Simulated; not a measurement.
Debugging a check of PAW against all-electron LAPW of TlCuO2, space group R-3m (the DFT code, driven from Python).

Notebook, run cell by cell (the value of a cell's last expression is shown):

In [1]:
```python
import dft
import numpy as np
from tabulate import tabulate
```

In [2]:
```python
KMESH = (6, 6, 6)
FILLING = "Fixed"
N_EMPTY = 12


def count_gap(report):
    # lowest empty less highest filled band, counting bands; zero where they overlap
    return max(report.get("gap_by_band_count_ev") or 0.0, 0.0)
```

In [3]:
```python
cell = (
    dft.Lattice.from_parameters(6.25176, 6.25176, 6.25176, alpha=32.86114, beta=32.86114, gamma=32.86114)
    .atom("Tl", (0.0, 0.0, 0.0))
    .atom("Cu", (0.5, 0.5, 0.5))
    .atom("O", (0.397036, 0.397036, 0.397036))
    .atom("O", (0.602964, 0.602964, 0.602964))
)
```

In [4]:
```python
cell.resolved().tree()["lattice"]
```
Out [4]:
```text
((6.25176, 0.0, 0.0), (5.251403824548892, 3.3922353941189383, 0.0),
 (5.251403824548892, 1.5486172494935242, 3.0181195442997875))
```

In [5]:
```python
setup = (
    cell.calculation()
    .functional(dft.Functional.LDA)
    .kpoints(*KMESH)
    .occupations(FILLING)
    .scf(extra_bands=N_EMPTY)
    .stress()
    .forces()
    .band_table()
)
variants = {
    "PAW": setup.pseudopotentials("paw"),
    "LAPW": setup.pseudopotentials("all_electron", lapw=True),
}
# totals differ by the cores that each treatment holds, so compare what does not depend on them
rows = []
for label, variant in variants.items():
    report = variant.run(threads=1).report
    levels = np.array(report["eigenvalues_ev"][0]) - report["fermi_energy_ev"]
    print(label, "levels at the first k-point near E_F:", np.round(levels[np.abs(levels) < 5], 3))
    rows.append((label, report["n_electrons"], np.trace(report["stress_gpa"]) / 3, float(np.abs(report["forces_ev_ang"]).max()), count_gap(report)))
print(tabulate(rows, headers=["treatment", "electrons in bands", "P GPa", "max force component eV/A", "gap by band count eV"], floatfmt=".4f", tablefmt="github"))
```
```text
DeckWarning: basis.ecutwfc = 420 eV, auto-derived from the records' recommended cutoffs: set by Tl (normal level)
RunWarning: iter 1: σ=0 fill of 22 bands saw a band overlap (occupied 7.5213 eV > unoccupied 7.3245 eV) — on an unconverged iterate often a transient of an unconverged empty band; one that stands at the close is told there (band_overlap_at_count); if the run fails to converge, the spectrum is likely genuinely metallic [...]
RunWarning: a fill by count may have filled part of one level: at k-index 13 the highest filled band, 7.233467 eV, and the lowest empty band, 7.233467 eV, stand 2.665e-14 eV apart, within the solve's uncertainty, 3.162e-4 eV. If they are one level, whatever splits it, however little, can move the result. A smearing [...]
RunWarning: the bands overlap at the fill by count (22 filled at each k-point of a channel): the highest filled level, 7.353099 eV at k-index 12, stands 0.2263 eV over the lowest empty one, 7.126776 eV at k-index 26, so that a fill of the lowest levels lies lower and no gap is reported. A metal, or a carrier in a [...]
PAW levels at the first k-point near E_F: [-2.995 -2.604 -2.604 -2.571 -2.571 -2.211 -1.108 -1.108 -0.941 -0.054
 -0.054  3.826  4.946]
LAPW levels at the first k-point near E_F: [-2.996 -2.605 -2.605 -2.572 -2.572 -2.211 -1.126 -1.126 -0.937 -0.055
 -0.055  3.825  4.946]
| treatment   |   electrons in bands |   P GPa |   max force component eV/A |   gap by band count eV |
|-------------|----------------------|---------|----------------------------|------------------------|
| PAW         |              44.0000 | -8.8238 |                     0.3195 |                 0.0000 |
| LAPW        |              88.0000 | -8.7095 |                     0.2969 |                 0.0000 |
```

No error stopped it. What is wrong with the input all the same?

The fault: fixed occupations, though the bands overlap at this level of theory. The correction:

```diff
--- before
+++ after
@@
 KMESH = (6, 6, 6)
-FILLING = "Fixed"
+FILLING = "fermi_dirac"
+SMEARING_WIDTH = 0.05
 N_EMPTY = 12
@@
     .kpoints(*KMESH)
-    .occupations(FILLING)
+    .occupations(FILLING, width=SMEARING_WIDTH)
     .scf(extra_bands=N_EMPTY)
```

The cells in order, each with its output:

(earlier cells as before)

**Cell 2**
```python
KMESH = (6, 6, 6)
FILLING = "fermi_dirac"
SMEARING_WIDTH = 0.05
N_EMPTY = 12


def count_gap(report):
    # lowest empty less highest filled band, counting bands; zero where they overlap
    return max(report.get("gap_by_band_count_ev") or 0.0, 0.0)
```

**Cell 3**
```python
cell = (
    dft.Lattice.from_parameters(6.25176, 6.25176, 6.25176, alpha=32.86114, beta=32.86114, gamma=32.86114)
    .atom("Tl", (0.0, 0.0, 0.0))
    .atom("Cu", (0.5, 0.5, 0.5))
    .atom("O", (0.397036, 0.397036, 0.397036))
    .atom("O", (0.602964, 0.602964, 0.602964))
)
```

**Cell 4**
```python
cell.resolved().tree()["lattice"]
```
Output:
```text
((6.25176, 0.0, 0.0), (5.251403824548892, 3.3922353941189383, 0.0),
 (5.251403824548892, 1.5486172494935242, 3.0181195442997875))
```

**Cell 5**
```python
setup = (
    cell.calculation()
    .functional(dft.Functional.LDA)
    .kpoints(*KMESH)
    .occupations(FILLING, width=SMEARING_WIDTH)
    .scf(extra_bands=N_EMPTY)
    .stress()
    .forces()
    .band_table()
)
variants = {
    "PAW": setup.pseudopotentials("paw"),
    "LAPW": setup.pseudopotentials("all_electron", lapw=True),
}
# totals differ by the cores that each treatment holds, so compare what does not depend on them
rows = []
for label, variant in variants.items():
    report = variant.run(threads=1).report
    levels = np.array(report["eigenvalues_ev"][0]) - report["fermi_energy_ev"]
    print(label, "levels at the first k-point near E_F:", np.round(levels[np.abs(levels) < 5], 3))
    rows.append((label, report["n_electrons"], np.trace(report["stress_gpa"]) / 3, float(np.abs(report["forces_ev_ang"]).max()), count_gap(report)))
print(tabulate(rows, headers=["treatment", "electrons in bands", "P GPa", "max force component eV/A", "gap by band count eV"], floatfmt=".4f", tablefmt="github"))
```
Output:
```text
DeckWarning: basis.ecutwfc = 420 eV, auto-derived from the records' recommended cutoffs: set by Tl (normal level)
PAW levels at the first k-point near E_F: [-2.992 -2.599 -2.599 -2.596 -2.596 -2.248 -1.173 -1.173 -0.962 -0.091
 -0.091  3.827  4.923]
LAPW levels at the first k-point near E_F: [-2.993 -2.601 -2.601 -2.597 -2.597 -2.249 -1.192 -1.192 -0.959 -0.092
 -0.092  3.825  4.923]
| treatment   |   electrons in bands |   P GPa |   max force component eV/A |   gap by band count eV |
|-------------|----------------------|---------|----------------------------|------------------------|
| PAW         |              44.0000 | -8.6160 |                     0.3536 |                 0.0000 |
| LAPW        |              88.0000 | -8.5012 |                     0.3308 |                 0.0000 |
```

Caveats:
- The settings weren't tested for convergence.
- The run is spin-unpolarised.
- For a metal this k-point mesh is coarse: on a finer one energies can move by several to tens of meV an atom and pressures by half a GPa or more, differences at one mesh by less.
- A gap by band count of zero or less means overlapping bands, a metal.
- Without a Hubbard U or exact exchange, semilocal functionals often make such 3d compounds metallic or too weakly gapped.
- At these settings the cell as given stands under about -9 GPa, so it isn't at this functional's equilibrium volume.
- The structure comes from a database of computed cells and needn't be a stable or known phase.
- Levels are Kohn-Sham eigenvalues on this mesh, without spin-orbit coupling.
- Warnings are shown shortened and without file and line.
- Pressure is positive in compression; the treatments may keep other shells as core, so totals and counts of electrons can differ.
- Wall time of the script: 96 s on 1 thread of Arm Neoverse V2 (shared host), peak memory 1 GiB.
